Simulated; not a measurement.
# Cd: varying the input

Aim: change settings of a sound input for Cd at random, sound and unsound, see how each run ends, and step back from each failure until it runs.

Computed with an electronic-structure code (DFT PBE, scalar-relativistic, plane waves, PAW for the reference; the trials change it, as their inputs show, unless a step's input says otherwise).

8 further runs of the same task are left out: 2 that didn't finish, 6 set aside as unsound or not needed.

### 1 Starting point

The structure is trigonal, space group R-3m (No. 166). Conventional cell: a = 3.216 Å, b = 3.216 Å, c = 7.348 Å, α = 90.00°, β = 90.00°, γ = 120.00°. Around Cd (site symmetry -3m) lie 12 Cd at 3.07 to 3.22 Å.

As a file:

```cif
data_structure
_symmetry_space_group_name_H-M 'R-3m:H'
_symmetry_Int_Tables_number 166
_cell_length_a 3.2161
_cell_length_b 3.2161
_cell_length_c 7.3479
_cell_angle_alpha 90.000
_cell_angle_beta 90.000
_cell_angle_gamma 120.000
_cell_volume 65.82
loop_
_atom_site_label
_atom_site_type_symbol
_atom_site_symmetry_multiplicity
_atom_site_Wyckoff_symbol
_atom_site_fract_x
_atom_site_fract_y
_atom_site_fract_z
_atom_site_occupancy
Cd1 Cd 3 a 0.00000 0.00000 0.00000 1
```

Source of the structure: the Materials Project (structure only). It is taken as it stands there.

### 2 The reference input

Input file input.yaml:

```yaml
crystal:
  lattice:
    - [1.6080291515, 0.9283960635, 2.44928741]
    - [-1.6080291515, 0.9283960635, 2.44928741]
    - [0.0, -1.856792127, 2.44928741]
  atoms:
    - { symbol: Cd, position: [0.0, 0.0, 0.0] }
basis:
  ecutwfc: 420
kpoints:
  mp_grid: { grid: [9, 9, 9] }
hamiltonian:
  xc: pbe
scf:
  occupations: { method: gaussian, width: 0.1 }
output:
  forces: true
  stress: true
  eigenvalues: true
```


Settings here are deliberately varied, not converged. Energies are extrapolated to zero smearing. Many trials also carry a cap on SCF cycles, which stays when other changes are undone.

### 3 Trial 1

Changes to input.yaml since step 2:

```diff
@@ -13,4 +13,7 @@
   xc: pbe
+  hubbard: { sites: [{ species: Cd, l: d, u_eff: 2.2 }] }
 scf:
   occupations: { method: gaussian, width: 0.1 }
+  max_iter: 30
+  convergence: { dr2_threshold: "1e-6 eV" }
 output:
```

Launch:

```bash
dft run input.yaml --threads 1 --pin off --max-ram 1331MiB --backend cpu --events-out ev --progress --plain --runs-dir out
```

The program printed (excerpt; [...] marks lines left out):

```text
Warning: scf.convergence.dr2_threshold = 1e-6 eV is looser than this run's default, which is 1e-7 eV or tighter. The error in the forces grows as the threshold's square root, so leave the key out unless less accurate forces are enough
Warning: output.stress: scf.convergence.dr2_threshold = 1e-6 eV is looser than the 1e-10 eV advised for a printed stress (1e-10 eV for each atom of the cell: 1). What an SCF threshold leaves in a stress goes as its square root, and in the free energy as the threshold itself, and one [...]
Warning: RAYON_NUM_THREADS=1 ignored (pool sized by the plan → 1); use --threads N
Cd: projections on atomic orbitals take those of the free atom [Ar 3d10] 4s2 4p6 4d10 5s2, of charge +0.00 (hamiltonian.pseudopotentials.projection_atoms); the dataset's partial waves leave at most 1.3e-5 of an orbital's norm unspanned inside its sphere
[...]
Pseudopotentials: kind: paw
Pseudopotential: Cd, paw, valence charge 20, recommended cutoff 420 eV (normal), Cd.paw
Functional definition: PBE
[...]
Crystal: 1 atoms, lattice volume = 21.939 Å³
Basis set: ecut = 420 eV, 435 PW (Γ), exchange–correlation on 48×48×48 points (8 copies of the dense FFT grid, shifted against one another)
Bands: 14, of which v1, the nominal top of the filled ones, is band 10 counted from 1 (9 counted from 0)
Symmetry: 12 space group operations
Space group: R-3m (ITA 166), of the structure as read, at distance tolerance 2.8e-5 Å
k-points: 85 of 729
[...]
SCF iter   1: F=—  HF=-8254.460363 eV  |F-HF|=—  |Δ(HF+E_count)|=         —  Δρ=2.44e-2  dr2=1.64e-1  ethr=8.22e-4  ⟨swp⟩=1.0  Hψ=7821  notcnv=0
[...]
SCF iter   6: F=-8254.419733 eV  HF=-8254.419733 eV  |F-HF|=1.56e-10  |Δ(HF+E_count)|=   8.88e-8  Δρ=1.19e-6  dr2=1.07e-10  ethr=4.83e-10  ⟨swp⟩=2.0  Hψ=3678  notcnv=0
[...]
SCF converged after 6 iterations
Free energy (F): -8254.419733 eV
[...]
E sigma→0 (E₀):  -8254.419231 eV
Entropy (-TS):   -0.001003 eV (-1.003 meV/atom)
Fermi energy:    14.382358 eV
[...]
--- Forces (eV/Å), atoms counted from 1 ---
  atom   1  Cd     0.00000000     0.00000000    -0.00000000
[...]
--- Stress (GPa, compression-positive) ---
        2.696619      -0.000000      -0.000000
       -0.000000       2.696619       0.000000
       -0.000000       0.000000       2.599629
  P = ⅓ Tr σ = 2.6643 GPa (26.643 kbar)
--- Band table (eV; the first three rows and the last of 85) ---
  k-point 0: bands = ["-88.5860", "-49.6233", "-49.6233", "-49.6157", "4.0663", "4.0663", "4.2969", "4.6273", "4.6273", "5.6041", "27.2173", "28.2300", "28.2300", "30.8709"]
[...]
Occupation matrices written to <dir>
```

Wall time 2.8 s (1 thread of an Arm CPU, shared host); peak memory 0.27 GiB.

The run converges in 6 SCF iterations on 85 irreducible k-points: pressure 2.66 GPa, no gap on the mesh. It warns that the count of filled bands differs between k-points; that the SCF threshold is loose for the forces; that the typed SCF threshold is loose for the stress. Under a U the state reached may not be the lowest.

### 4 Trial 2

Input file input.yaml:

```yaml
crystal:
  lattice:
    - [1.6395671417, 0.9466045306, 2.497324849]
    - [-1.6395671417, 0.9466045306, 2.497324849]
    - [0.0, -1.8932090612, 2.497324849]
  atoms:
    - { symbol: Cd, position: [0.0, 0.0, 0.0] }
basis:
  ecutwfc: "14 Ha"
kpoints:
  mp_grid: { kspacing: 1.4 }
hamiltonian:
  xc: pbe
scf:
  occupations: { method: cold, width: 0.64 }
  max_iter: 40
output:
  forces: true
  stress: true
  eigenvalues: true
relax:
  adjacent_minimum: "off"
  f_tol: 0.01
  max_steps: 10
  cell: {}
```

Launch:

```bash
dft run input.yaml --threads 1 --pin off --max-ram 1331MiB --backend cpu --events-out ev --progress --plain --runs-dir out
```

The program printed:

```text
Warning: basis.ecutwfc = 380.959407443832 eV is below the records' recommended 420 eV, and the density's cutoff is lower with it unless basis.ecutrho_ratio is high enough to keep the records' density cutoff: compare with a run at a higher cutoff
Warning: RAYON_NUM_THREADS=1 ignored (pool sized by the plan → 1); use --threads N
The last accepted step is kept in <dir> (removed where the run ends without a failure and the disk answers)
Engine: dft, aarch64-unknown-linux-gnu
Pseudopotentials: kind: paw
Pseudopotential: Cd, paw, valence charge 20, recommended cutoff 420 eV (normal), Cd.paw
Functional definition: PBE
  parameter kappa = 0.804
  parameter beta = 0.06672455060314922
  exchange = pbe_x(kappa = kappa, mu = beta*pi^2/3)
  correlation = pbe_c(beta = beta)
Crystal: 1 atoms, lattice volume = 23.255 Å³
Basis set: ecut = 380.959407443832 eV, 379 PW (Γ), exchange–correlation on 40×40×40 points (8 copies of the dense FFT grid, shifted against one another)
Bands: 14, of which v1, the nominal top of the filled ones, is band 10 counted from 1 (9 counted from 0)
Symmetry: 12 space group operations
Space group: R-3m (ITA 166), of the structure as read, at distance tolerance 2.9e-5 Å
k-points: 4 of 8
Non-local potential: Cd, projectors of the file, l = 0: 3, l = 1: 2, l = 2: 2, l = 3: 1
PAW form: soft (Blöchl's): semilocal exchange-correlation on the pseudo side does not see the compensation charge
PAW one-centre angular grid: Cd, 590 points (default); XC on 64 Gauss nodes
Initial density: superposition of atomic densities (neutral atoms: chi_scale 0, normalization atom), corrected by the library's trained network
Initial wavefunctions: pseudopotential atomic-orbital guess
Functional: x = pbe(κ = 0.804, μ = 0.2195149727645171), c = pbe(β = 0.06672455060314922)
SCF iter   1: F=—  HF=-8253.097351 eV  |F-HF|=—  |Δ(HF+E_count)|=         —  Δρ=8.25e-3  dr2=1.44e-2  ethr=1.77e-3  ⟨swp⟩=3.8  Hψ=253  notcnv=0
preconditioner: auto → none  [insulator: Δε(μ)=1.025 eV  Ē_g=16.176 eV  σ=0.640 eV  W_gap=0.85  n_scr=8 (ndim 8)  ℏωp=26.7 eV  f_vac=0.000  D(μ)=1.03/eV (n_scr^D=14)  ε∞_Penn≈3.7]
SCF iter   2: F=—  HF=-8253.098773 eV  |F-HF|=—  |Δ(HF+E_count)|=   1.42e-3  S|Δr|=    0.00e0  Δρ=3.99e-3  dr2=3.65e-3  ethr=7.18e-5  ⟨swp⟩=1.0  Hψ=88  notcnv=0
SCF iter   3: F=—  HF=-8253.099231 eV  |F-HF|=—  |Δ(HF+E_count)|=   4.58e-4  S|Δr|=    0.00e0  Δρ=1.18e-3  dr2=2.60e-4  ethr=1.82e-5  ⟨swp⟩=1.8  Hψ=75  notcnv=0
SCF iter   4: F=—  HF=-8253.099134 eV  |F-HF|=—  |Δ(HF+E_count)|=   9.70e-5  S|Δr|=    0.00e0  Δρ=1.34e-4  dr2=2.17e-6  ethr=1.30e-6  ⟨swp⟩=2.2  Hψ=88  notcnv=0
SCF iter   5: F=—  HF=-8253.099095 eV  |F-HF|=—  |Δ(HF+E_count)|=   3.89e-5  S|Δr|=    0.00e0  Δρ=1.86e-5  dr2=5.82e-8  ethr=5.00e-10  ⟨swp⟩=3.0  Hψ=220  notcnv=0
SCF iter   6: F=-8253.099095 eV  HF=-8253.099095 eV  |F-HF|=5.09e-10  |Δ(HF+E_count)|=   3.60e-8  S|Δr|=    0.00e0  Δρ=2.15e-6  dr2=4.08e-10  ethr=2.91e-10  ⟨swp⟩=2.0  Hψ=190  notcnv=0
SCF 1 converged in 6 iterations: F = -8253.099095 eV  dr2 = 4.08e-10
relax step   1: F+E_penalty+E_count = -8253.09909543 eV  Δ(F+E_penalty+E_count) = +0.000e0 eV  max|allowed force component| = 0.000e0 eV/Å  Δτ_max = 0.0000 Å  P = +4.462 GPa  Ω = 23.255 Å³  (6 SCF iters, dr2 threshold 1.00e-7 eV, accepted)
Crystal: 1 atoms, lattice volume = 24.541 Å³
Basis set: ecut = 380.959407443832 eV, 403 PW (Γ), exchange–correlation on 40×40×40 points (8 copies of the dense FFT grid, shifted against one another)
Initial density: handed on by an earlier stage of this run
Initial wavefunctions: those handed on with the density
iter 1 solved again at ethr=6.49e-5 eV; its pass at ethr=3.10e-3 eV (dr2=1.30e-2 eV) is discarded
SCF iter   1: F=—  HF=-8253.315290 eV  |F-HF|=—  |Δ(HF+E_count)|=         —  Δρ=6.56e-3  dr2=1.30e-2  ethr=6.49e-5  ⟨swp⟩=1.0  Hψ=374  notcnv=0
preconditioner: auto → none  [metal: Δε(μ)=0.555 eV  Ē_g=15.906 eV  σ=0.640 eV  W_gap=0.36  n_scr=8 (ndim 8)  ℏωp=26.0 eV  f_vac=0.000  D(μ)=0.29/eV (n_scr^D=0)]
SCF iter   2: F=—  HF=-8253.312810 eV  |F-HF|=—  |Δ(HF+E_count)|=   2.48e-3  S|Δr|=    0.00e0  Δρ=3.14e-3  dr2=1.85e-3  ethr=6.48e-5  ⟨swp⟩=2.0  Hψ=75  notcnv=0
SCF iter   3: F=—  HF=-8253.312764 eV  |F-HF|=—  |Δ(HF+E_count)|=   4.63e-5  S|Δr|=    0.00e0  Δρ=1.10e-3  dr2=3.18e-4  ethr=9.26e-6  ⟨swp⟩=2.8  Hψ=101  notcnv=0
SCF iter   4: F=—  HF=-8253.312778 eV  |F-HF|=—  |Δ(HF+E_count)|=   1.40e-5  S|Δr|=    0.00e0  Δρ=1.30e-4  dr2=1.77e-6  ethr=1.59e-6  ⟨swp⟩=2.2  Hψ=72  notcnv=0
SCF iter   5: F=—  HF=-8253.312786 eV  |F-HF|=—  |Δ(HF+E_count)|=   8.52e-6  S|Δr|=    0.00e0  Δρ=5.81e-6  dr2=2.14e-9  ethr=5.00e-10  ⟨swp⟩=6.2  Hψ=287  notcnv=0
SCF iter   6: F=-8253.312786 eV  HF=-8253.312786 eV  |F-HF|=2.18e-11  |Δ(HF+E_count)|=   2.90e-9  S|Δr|=    0.00e0  Δρ=7.84e-7  dr2=6.72e-11  ethr=1.07e-11  ⟨swp⟩=1.8  Hψ=155  notcnv=0
SCF 2 converged in 6 iterations: F = -8253.312786 eV  dr2 = 6.72e-11
relax step   2: F+E_penalty+E_count = -8253.31278617 eV  Δ(F+E_penalty+E_count) = -2.137e-1 eV  max|allowed force component| = 0.000e0 eV/Å  Δτ_max = 0.0000 Å  P = +4.226 GPa  Ω = 24.541 Å³  energy of the carried Pulay correction = -3.380e-4 eV  (6 SCF iters, dr2 threshold 1.00e-7 eV, accepted)
Crystal: 1 atoms, lattice volume = 25.694 Å³
Basis set: ecut = 380.959407443832 eV, 433 PW (Γ), exchange–correlation on 40×40×40 points (8 copies of the dense FFT grid, shifted against one another)
iter 1 solved again at ethr=1.21e-5 eV; its pass at ethr=3.10e-3 eV (dr2=2.41e-3 eV) is discarded
SCF iter   1: F=—  HF=-8253.444255 eV  |F-HF|=—  |Δ(HF+E_count)|=         —  Δρ=3.30e-3  dr2=2.39e-3  ethr=1.21e-5  ⟨swp⟩=2.0  Hψ=431  notcnv=0
preconditioner: auto → none  [insulator: Δε(μ)=1.731 eV  Ē_g=15.456 eV  σ=0.640 eV  W_gap=0.77  n_scr=6 (ndim 8)  ℏωp=25.4 eV  f_vac=0.000  D(μ)=0.75/eV (n_scr^D=6)  ε∞_Penn≈3.7]
SCF iter   2: F=—  HF=-8253.444840 eV  |F-HF|=—  |Δ(HF+E_count)|=   5.85e-4  S|Δr|=    0.00e0  Δρ=1.75e-3  dr2=5.87e-4  ethr=1.19e-5  ⟨swp⟩=2.0  Hψ=70  notcnv=0
SCF iter   3: F=—  HF=-8253.445160 eV  |F-HF|=—  |Δ(HF+E_count)|=   3.21e-4  S|Δr|=    0.00e0  Δρ=8.06e-4  dr2=1.35e-4  ethr=2.94e-6  ⟨swp⟩=2.0  Hψ=77  notcnv=0
SCF iter   4: F=—  HF=-8253.445133 eV  |F-HF|=—  |Δ(HF+E_count)|=   2.79e-5  S|Δr|=    0.00e0  Δρ=4.43e-5  dr2=1.85e-7  ethr=6.76e-7  ⟨swp⟩=2.0  Hψ=78  notcnv=0
SCF iter   5: F=—  HF=-8253.445146 eV  |F-HF|=—  |Δ(HF+E_count)|=   1.30e-5  S|Δr|=    0.00e0  Δρ=1.09e-5  dr2=1.64e-8  ethr=5.00e-10  ⟨swp⟩=5.5  Hψ=288  notcnv=0
SCF iter   6: F=-8253.445146 eV  HF=-8253.445146 eV  |F-HF|=1.13e-10  |Δ(HF+E_count)|=   4.70e-9  S|Δr|=    0.00e0  Δρ=1.62e-6  dr2=2.92e-10  ethr=8.21e-11  ⟨swp⟩=1.8  Hψ=177  notcnv=0
SCF 3 converged in 6 iterations: F = -8253.445146 eV  dr2 = 2.92e-10
relax step   3: F+E_penalty+E_count = -8253.44514558 eV  Δ(F+E_penalty+E_count) = -1.324e-1 eV  max|allowed force component| = 0.000e0 eV/Å  Δτ_max = 0.0000 Å  P = -0.063 GPa  Ω = 25.694 Å³  energy of the carried Pulay correction = -5.901e-4 eV  (6 SCF iters, dr2 threshold 1.00e-7 eV, accepted)
[... 9 lines left out ...]
relax step   4: F+E_penalty+E_count = -8253.50213644 eV  Δ(F+E_penalty+E_count) = -5.699e-2 eV  max|allowed force component| = 0.000e0 eV/Å  Δτ_max = 0.0000 Å  P = -0.563 GPa  Ω = 25.527 Å³  energy of the carried Pulay correction = -3.394e-4 eV  (5 SCF iters, dr2 threshold 1.00e-7 eV, accepted)
[... 9 lines left out ...]
relax step   5: F+E_penalty+E_count = -8253.51303580 eV  Δ(F+E_penalty+E_count) = -1.090e-2 eV  max|allowed force component| = 0.000e0 eV/Å  Δτ_max = 0.0000 Å  P = +0.360 GPa  Ω = 24.877 Å³  energy of the carried Pulay correction = +8.335e-5 eV  (4 SCF iters, dr2 threshold 1.00e-7 eV, accepted)
[... 8 lines left out ...]
relax step   6: F+E_penalty+E_count = -8253.51526341 eV  Δ(F+E_penalty+E_count) = -2.228e-3 eV  max|allowed force component| = 0.000e0 eV/Å  Δτ_max = 0.0000 Å  P = -0.091 GPa  Ω = 25.126 Å³  energy of the carried Pulay correction = -6.888e-5 eV  (4 SCF iters, dr2 threshold 1.00e-7 eV, accepted)
[... 6 lines left out ...]
relax step   7: F+E_penalty+E_count = -8253.51531737 eV  Δ(F+E_penalty+E_count) = -5.396e-5 eV  max|allowed force component| = 0.000e0 eV/Å  Δτ_max = 0.0000 Å  P = +0.003 GPa  Ω = 25.088 Å³  energy of the carried Pulay correction = -4.893e-5 eV  (2 SCF iters, dr2 threshold 1.00e-7 eV, accepted)
[... 10 lines left out ...]
relax step   8: F+E_penalty+E_count = -8253.55582660 eV  Δ(F+E_penalty+E_count) = -4.051e-2 eV  max|allowed force component| = 0.000e0 eV/Å  Δτ_max = 0.0000 Å  P = +3.135 GPa  Ω = 25.088 Å³  stress off target by 4.52e0 GPa  SCF on the basis re-selected at this cell (its energy is not comparable with the rows above)  (6 SCF iters)
[... 10 lines left out ...]
relax step   9: F+E_penalty+E_count = -8253.57882488 eV  Δ(F+E_penalty+E_count) = -2.300e-2 eV  max|allowed force component| = 0.000e0 eV/Å  Δτ_max = 0.0000 Å  P = +1.556 GPa  Ω = 25.854 Å³  energy of the carried Pulay correction = -3.520e-4 eV  (4 SCF iters, dr2 threshold 1.00e-7 eV, accepted)
Crystal: 1 atoms, lattice volume = 26.616 Å³
Basis set: ecut = 380.959407443832 eV, 451 PW (Γ), exchange–correlation on 40×40×40 points (8 copies of the dense FFT grid, shifted against one another)
iter 1 solved again at ethr=3.87e-7 eV; its pass at ethr=3.10e-3 eV (dr2=7.75e-5 eV) is discarded
SCF iter   1: F=—  HF=-8253.586887 eV  |F-HF|=—  |Δ(HF+E_count)|=         —  Δρ=7.99e-4  dr2=7.62e-5  ethr=3.87e-7  ⟨swp⟩=2.2  Hψ=411  notcnv=0
preconditioner: auto → none  [insulator: Δε(μ)=2.226 eV  Ē_g=15.615 eV  σ=0.640 eV  W_gap=0.67  n_scr=6 (ndim 8)  ℏωp=24.9 eV  f_vac=0.000  D(μ)=0.74/eV (n_scr^D=6)  ε∞_Penn≈3.5]
SCF iter   2: F=—  HF=-8253.586909 eV  |F-HF|=—  |Δ(HF+E_count)|=   2.20e-5  S|Δr|=    0.00e0  Δρ=4.00e-4  dr2=1.90e-5  ethr=3.81e-7  ⟨swp⟩=1.2  Hψ=57  notcnv=0
SCF iter   3: F=—  HF=-8253.586922 eV  |F-HF|=—  |Δ(HF+E_count)|=   1.31e-5  S|Δr|=    0.00e0  Δρ=1.23e-4  dr2=2.81e-6  ethr=9.50e-8  ⟨swp⟩=2.0  Hψ=76  notcnv=0
SCF iter   4: F=—  HF=-8253.586931 eV  |F-HF|=—  |Δ(HF+E_count)|=   8.78e-6  S|Δr|=    0.00e0  Δρ=7.64e-6  dr2=6.90e-9  ethr=1.41e-8  ⟨swp⟩=2.8  Hψ=103  notcnv=0
SCF iter   5: F=—  HF=-8253.586934 eV  |F-HF|=—  |Δ(HF+E_count)|=   2.93e-6  S|Δr|=    0.00e0  Δρ=1.51e-6  dr2=2.92e-10  ethr=3.45e-11  ⟨swp⟩=2.5  Hψ=80  notcnv=0
SCF iter   6: F=-8253.586934 eV  HF=-8253.586934 eV  |F-HF|=0.00e0  |Δ(HF+E_count)|=  2.31e-10  S|Δr|=    0.00e0  Δρ=6.68e-8  dr2=3.91e-13  ethr=1.00e-12  ⟨swp⟩=3.8  Hψ=240  notcnv=0
SCF 10 converged in 6 iterations: F = -8253.586934 eV  dr2 = 3.91e-13
relax step  10: F+E_penalty+E_count = -8253.58693399 eV  Δ(F+E_penalty+E_count) = -8.109e-3 eV  max|allowed force component| = 0.000e0 eV/Å  Δτ_max = 0.0000 Å  P = +0.174 GPa  Ω = 26.616 Å³  energy of the carried Pulay correction = -8.715e-4 eV  (6 SCF iters, accepted)
Step failed. What follows is not a result of the run: it is the report of the last solve that finished, which converged after 6 SCF iterations.
Free energy (F): -8253.586934 eV
Harris-Foulkes:  -8253.586934 eV  (|F-HF|=0.00e0)
Internal energy: -8253.506347 eV  (E = F + TS)
E sigma→0 (E₀):  -8253.560072 eV
Entropy (-TS):   -0.080587 eV (-80.587 meV/atom)
Fermi energy:    11.130056 eV
--- Per-component energies (eV) ---
  E_band       = -460.603666
  E_kinetic    = 504.247889
  E_local      = -3329.922969  (includes V_loc(G=0)·N_el)
  E_nonlocal   = 32.957817
  E_hartree    = 1546.337131
  E_xc         = -175.999683
  E_vxc        = -220.631427  (∫ρ·V_xc dr)
  E_paw        = -4083.074443  (= ΣΔE_a)
  E_vpaw       = -539.929273  (= ΣTr[D̂ρ^β])
  E_aug_tail   = 0.000012  (compensation charges beyond the density's cutoff)
  E_ewald      = -2748.052101
  E_smearing   = -0.080587  (= −TS)
  E_closure    = 0.000000  (closes the sum)
  Σ components = -8253.586934   (vs F -8253.586934, Δ=0.00e0)
--- Forces (eV/Å), atoms counted from 1 ---
  atom   1  Cd    -0.00000000     0.00000000     0.00000000
  max |Σ_I F_I| component: 3.68e-30 eV/Å
--- Stress (GPa, compression-positive) ---
        0.083190      -0.000000      -0.000000
       -0.000000       0.083190      -0.000000
       -0.000000      -0.000000      -0.039075
  P = ⅓ Tr σ = 0.0424 GPa (0.424 kbar)
--- Band table (eV) ---
  k-point 0: bands = ["-91.7730", "-52.8327", "-52.8118", "-52.8118", "1.6029", "1.6029", "2.6983", "2.7281", "2.7281", "3.5347", "20.9956", "20.9956", "21.0858", "24.5915"]
  k-point 1: bands = ["-91.7713", "-52.8536", "-52.8185", "-52.8099", "1.6630", "1.9803", "2.4510", "2.6038", "2.7497", "8.3883", "8.9699", "22.7968", "22.8848", "26.4062"]
  k-point 2: bands = ["-91.7698", "-52.8613", "-52.8335", "-52.8116", "1.7413", "1.8201", "2.5443", "2.5575", "3.0915", "11.1964", "12.3525", "13.5538", "17.3167", "23.4248"]
  k-point 3: bands = ["-91.7682", "-52.8677", "-52.8310", "-52.8310", "1.7730", "1.9855", "1.9855", "3.0915", "3.0915", "12.6701", "15.2644", "17.0265", "17.0265", "20.0444"]
End of that report.
this run last wrote the structure of step 10 to <dir>
Error: variable-cell relaxation did not converge after 10 `relax_step` rows, as none of its last 1 fresh-basis SCF(s) at a relaxed cell met both thresholds with a finite energy. The last misses `relax.cell.stress_tol`: largest allowed force component 0.00e0 eV/Å (`relax.f_tol` 1.00e-2 eV/Å), stress off the target on the free part of the cell 4.52e0 GPa (`relax.cell.stress_tol` 5.00e-2 GPa), F+E_penalty+E_count -8253.55582660 eV. The closest is row 8, whose structure comes with this error. Larger ratio of force or stress to its threshold at each such SCF whose figures are numbers: 90.453. The dense FFT grid had 20×20×20 points at the cell where the steps before the first such SCF started and at every such SCF. After the last such SCF `relax.max_steps` ran out. If the threshold ratios fall while the rows' cell is stable, continue in a new run from this error's structure with a larger `relax.max_steps`. Ratios that fall only as the cell collapses won't converge, and for ratios that don't fall see `relax.cell`. Where this run's directory can be resumed (`checkpoint.write`), a resume goes on for up to `relax.max_steps` more
  cell:  # Å, volume = 25.0882 Å³
    - [1.8644609230222848, 1.0764470158004542, 2.083398953659466]
    - [-1.8644609230222848, 1.0764470158004542, 2.083398953659466]
    - [-7.92437690438361e-18, -2.1528940316009084, 2.083398953659466]
  atoms:
    - { symbol: Cd, position: [0.0, 0.0, 0.0] }
```

Wall time 2.7 s (1 thread of an Arm CPU, shared host); peak memory 0.24 GiB.


[end of part 1 of 2]
